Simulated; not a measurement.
**N: energies, forces and stress near the listed structure**

How do energy, forces, pressure and gap of N change under further strains and shifts, swapped elements, distortions that keep the symmetry, other functionals? Each case is one self-consistent run.

Computed with an electronic-structure code (DFT PBE, scalar-relativistic, plane waves, PAW, unless a step's input says otherwise).

3 further runs of the same task are left out: 3 that didn't finish.

## Step 1: Starting point

The structure is cubic, space group Fm-3m (No. 225). Conventional cell: a = 3.108 Å, b = 3.108 Å, c = 3.108 Å, α = 90.00°, β = 90.00°, γ = 90.00°. N (site symmetry m-3m) is surrounded by 12 N at 2.20 Å.

Coordinates:

```cif
data_structure
_symmetry_space_group_name_H-M 'Fm-3m'
_symmetry_Int_Tables_number 225
_cell_length_a 3.1076
_cell_length_b 3.1076
_cell_length_c 3.1076
_cell_angle_alpha 90.000
_cell_angle_beta 90.000
_cell_angle_gamma 90.000
_cell_volume 30.01
loop_
_atom_site_label
_atom_site_type_symbol
_atom_site_symmetry_multiplicity
_atom_site_Wyckoff_symbol
_atom_site_fract_x
_atom_site_fract_y
_atom_site_fract_z
_atom_site_occupancy
N1 N 4 a 0.00000 0.00000 0.00000 1
```

The structure comes from the Materials Project (structure only).

## Step 2: Substitution of an element, cell strained: N → P, first probe

Against the listed cell: P takes all sites of N, and lengths are scaled by 1.304 as a first guess of the size; strain xx, yy, zz, yz, xz, xy = -0.4, -0.4, -0.4, +0.0, +0.0, +0.0 %.

The input, input.yaml:

```yaml
crystal:
  lattice:
    - [0.0, 2.0189374095, 2.0189374095]
    - [2.0189374095, 0.0, 2.0189374095]
    - [2.0189374095, 2.0189374095, 0.0]
  atoms:
    - { symbol: P, position: [0.0, 0.0, 0.0] }
basis:
  ecutwfc: 420
kpoints:
  mp_grid: { grid: [8, 8, 8] }
hamiltonian:
  xc: pbe
scf:
  occupations: { method: gaussian, width: 0.1 }
output:
  forces: true
  stress: true
  eigenvalues: true
```

Started as:

```console
dft run input.yaml --threads 1 --pin off --max-ram 1331MiB --backend cpu --events-out ev --progress --plain --runs-dir out
```

What it wrote:

```text
[... 30 lines left out ...]
SCF 1 converged in 6 iterations: F = -754.744777 eV  dr2 = 4.11e-12
SCF converged after 6 iterations
Free energy (F): -754.744777 eV
Harris-Foulkes:  -754.744777 eV  (|F-HF|=2.84e-12)
Internal energy: -754.734991 eV  (E = F + TS)
E sigma→0 (E₀):  -754.739884 eV
Entropy (-TS):   -0.009786 eV (-9.786 meV/atom)
Fermi energy:    9.092163 eV
--- Per-component energies (eV) ---
  E_band       = 16.497386
  E_kinetic    = 66.892755
  E_local      = -25.709356  (includes V_loc(G=0)·N_el)
  E_nonlocal   = 33.620465
  E_hartree    = 4.066089
  E_xc         = -60.049266
  E_vxc        = -59.007444  (∫ρ·V_xc dr)
  E_paw        = -569.177167  (= ΣΔE_a)
  E_vpaw       = -7.431223  (= ΣTr[D̂ρ^β])
  E_aug_tail   = 0.000004  (compensation charges beyond the density's cutoff)
  E_ewald      = -204.378514
  E_smearing   = -0.009786  (= −TS)
  E_closure    = 0.000000  (closes the sum)
  Σ components = -754.744777   (vs F -754.744777, Δ=0.00e0)
--- Forces (eV/Å), atoms counted from 1 ---
  atom   1  P     -0.00000000    -0.00000000     0.00000000
  max |Σ_I F_I| component: 3.29e-32 eV/Å
--- Stress (GPa, compression-positive) ---
       -6.927411       0.000000      -0.000000
        0.000000      -6.927411      -0.000000
       -0.000000      -0.000000      -6.927411
  P = ⅓ Tr σ = -6.9274 GPa (-69.274 kbar)
--- Band table (eV; the first three rows and the last of 29) ---
  k-point 0: bands = ["-5.7860", "15.0594", "15.0594", "15.0594", "20.3598", "20.3598", "20.3598"]
  k-point 1: bands = ["-5.3921", "12.6268", "14.6501", "14.6501", "20.1812", "21.0686", "21.0686"]
  k-point 2: bands = ["-4.2263", "8.4636", "13.9785", "13.9785", "19.5996", "21.1044", "21.1044"]
  k-point 28: bands = ["1.9159", "5.4529", "5.4529", "7.3099", "19.9356", "22.1764", "22.1764"]
```

It took 0.92 s on 1 thread of an x86-64 CPU, shared host; peak memory 0.26 GiB.

## Step 3: Substitution of an element, cell strained: N → P

input.yaml: that of step 2 with these lines changed.

```diff
@@ -10,3 +10,3 @@
 kpoints:
-  mp_grid: { grid: [8, 8, 8] }
+  mp_grid: { grid: [18, 18, 18] }
 hamiltonian:
```

Started as:

```console
dft run input.yaml --threads 1 --pin off --max-ram 1331MiB --backend cpu --events-out ev --progress --plain --runs-dir out
```

What it wrote, shortened:

```text
Warning: RAYON_NUM_THREADS=1 ignored (pool sized by the plan → 1); use --threads N
[...]
Pseudopotentials: kind: paw
Pseudopotential: P, paw, valence charge 5, recommended cutoff 420 eV (normal), P.paw
Functional definition: PBE
[...]
Crystal: 1 atoms, lattice volume = 16.459 Å³
Basis set: ecut = 420 eV, 331 PW (Γ), exchange–correlation on 40×40×40 points (8 copies of the dense FFT grid, shifted against one another)
Bands: 7, of which v1, the nominal top of the filled ones, is band 3 counted from 1 (2 counted from 0)
Symmetry: 48 space group operations
Space group: Fm-3m (ITA 225), of the structure as read, at distance tolerance 2.5e-5 Å
k-points: 195 of 5832
[...]
SCF iter   1: F=—  HF=-754.772481 eV  |F-HF|=—  |Δ(HF+E_count)|=         —  Δρ=1.46e-3  dr2=1.96e-4  ethr=1.77e-3  ⟨swp⟩=6.7  Hψ=13263  notcnv=0
[...]
SCF iter   6: F=-754.772840 eV  HF=-754.772840 eV  |F-HF|=1.32e-9  |Δ(HF+E_count)|=   3.90e-9  Δρ=3.55e-6  dr2=2.19e-9  ethr=2.41e-10  ⟨swp⟩=4.1  Hψ=7462  notcnv=0
[...]
SCF converged after 6 iterations
Free energy (F): -754.772840 eV
[...]
E sigma→0 (E₀):  -754.771318 eV
Entropy (-TS):   -0.003044 eV (-3.044 meV/atom)
Fermi energy:    9.362198 eV
[...]
--- Forces (eV/Å), atoms counted from 1 ---
  atom   1  P     -0.00000000    -0.00000000     0.00000000
[...]
--- Stress (GPa, compression-positive) ---
       -9.050405       0.000000       0.000000
        0.000000      -9.050405       0.000000
       -0.000000      -0.000000      -9.050405
  P = ⅓ Tr σ = -9.0504 GPa (-90.504 kbar)
--- Band table (eV; the first three rows and the last of 195) ---
  k-point 0: bands = ["-5.7956", "15.0432", "15.0432", "15.0432", "20.3510", "20.3510", "20.3510"]
[...]
```

Run time: 3.1 s. Hardware: 1 thread of an x86-64 CPU, shared host; peak memory 0.3 GiB.

## Step 4: Changing settings: mp_grid.shift [0.5, 0.5, 0.5], scf.algorithm direct_min

input.yaml: that of step 3 with these lines changed.

```diff
@@ -10,3 +10,3 @@
 kpoints:
-  mp_grid: { grid: [18, 18, 18] }
+  mp_grid: { grid: [18, 18, 18], shift: [0.5, 0.5, 0.5] }
 hamiltonian:
@@ -15,5 +15,6 @@
   occupations: { method: gaussian, width: 0.1 }
+  algorithm: direct_min
 output:
   forces: true
+  eigenvalues: true
   stress: true
-  eigenvalues: true
```

Started as:

```console
dft run input.yaml --threads 1 --pin off --max-ram 1331MiB --backend cpu --events-out ev --progress --plain --runs-dir out
```

What it wrote, shortened:

```text
Warning: crystal.symmetry: narrowed to the stabiliser of the k-point mesh — unitary ops 48 → 12; excluded 36 operations that carry a point of the 18×18×18 mesh (shift [0.5, 0.5, 0.5]) off the mesh (the run samples exactly the mesh kpoints.mp_grid names, as under crystal.symmetry.detect: [...]
Warning: RAYON_NUM_THREADS=1 ignored (pool sized by the plan → 1); use --threads N
[...]
[... 3 set-up lines as earlier in the session ...]
[...]
Crystal: 1 atoms, lattice volume = 16.459 Å³
Basis set: ecut = 420 eV, 331 PW (Γ), exchange–correlation on 40×40×40 points (8 copies of the dense FFT grid, shifted against one another)
Bands: 7, of which v1, the nominal top of the filled ones, is band 3 counted from 1 (2 counted from 0)
Symmetry: 12 space group operations
k-points: 570 of 5832
[...]
SCF iter   1: F=—  HF=-754.771380 eV  |F-HF|=—  |Δ(HF+E_count)|=         —  Δρ=1.47e-3  dr2=2.05e-4  ethr=1.77e-3  ⟨swp⟩=6.3  Hψ=18598  notcnv=0
[...]
SCF iter   3: F=-754.771619 eV  HF=-754.771619 eV  |F-HF|=1.54e-8  |Δ(HF+E_count)|=   3.14e-7  Δρ=1.22e-5  dr2=2.64e-8  ethr=2.59e-8  ⟨swp⟩=2.8  Hψ=6385  notcnv=0  defer=2
the search or the solves at the SCF's close seem to have found levels that the self-consistency loop had missed (the run counts 6). By its estimate they hold under 1e-12 electrons; where the run keeps them, the occupations were computed again with them
[...]
SCF converged after 3 iterations
Stability not checked: this state was not tested for a lower state beside it, because a direct minimisation reached the state, and no test of it is asked (direct_minimisation; see scf.lower_state_search)
Free energy (F): -754.771619 eV
[...]
E sigma→0 (E₀):  -754.770122 eV
Entropy (-TS):   -0.002994 eV (-2.994 meV/atom)
Fermi energy:    9.313758 eV
[...]
--- Forces (eV/Å), atoms counted from 1 ---
  atom   1  P      0.00000000    -0.00000000     0.00000000
[...]
--- Stress (GPa, compression-positive) ---
       -8.964131       0.437835       0.437835
        0.437835      -8.964131       0.437835
        0.437835       0.437835      -8.964131
  P = ⅓ Tr σ = -8.9641 GPa (-89.641 kbar)
--- Band table (eV; the first three rows and the last of 570) ---
  k-point 0: bands = ["-5.7756", "14.8909", "15.0192", "15.0192", "20.3523", "20.3954", "20.3954"]
[...]
```

Run time: 12 s. Hardware: 1 thread of an x86-64 CPU, shared host; peak memory 0.41 GiB.

```
    run     ending  energy change  pressure (GPa)  gap (eV)  force (eV/Å)  cycles   time
 step 3  converged              0            -9.1      0.00          0.00       6  3.1 s
variant  converged  +1.2 meV/atom            -9.0      0.00          0.00       3   12 s
```

Changing the k-point mesh and solver moves the energy by +1.2 meV/atom. The energy is not variational in the mesh, so the sign tells nothing. Of the settings changed, the mesh is the one that moves energies this far. Cost: 3 SCF cycles against 6, 12 s against 3.1 s.

(Part 1 of 2 ends here.)
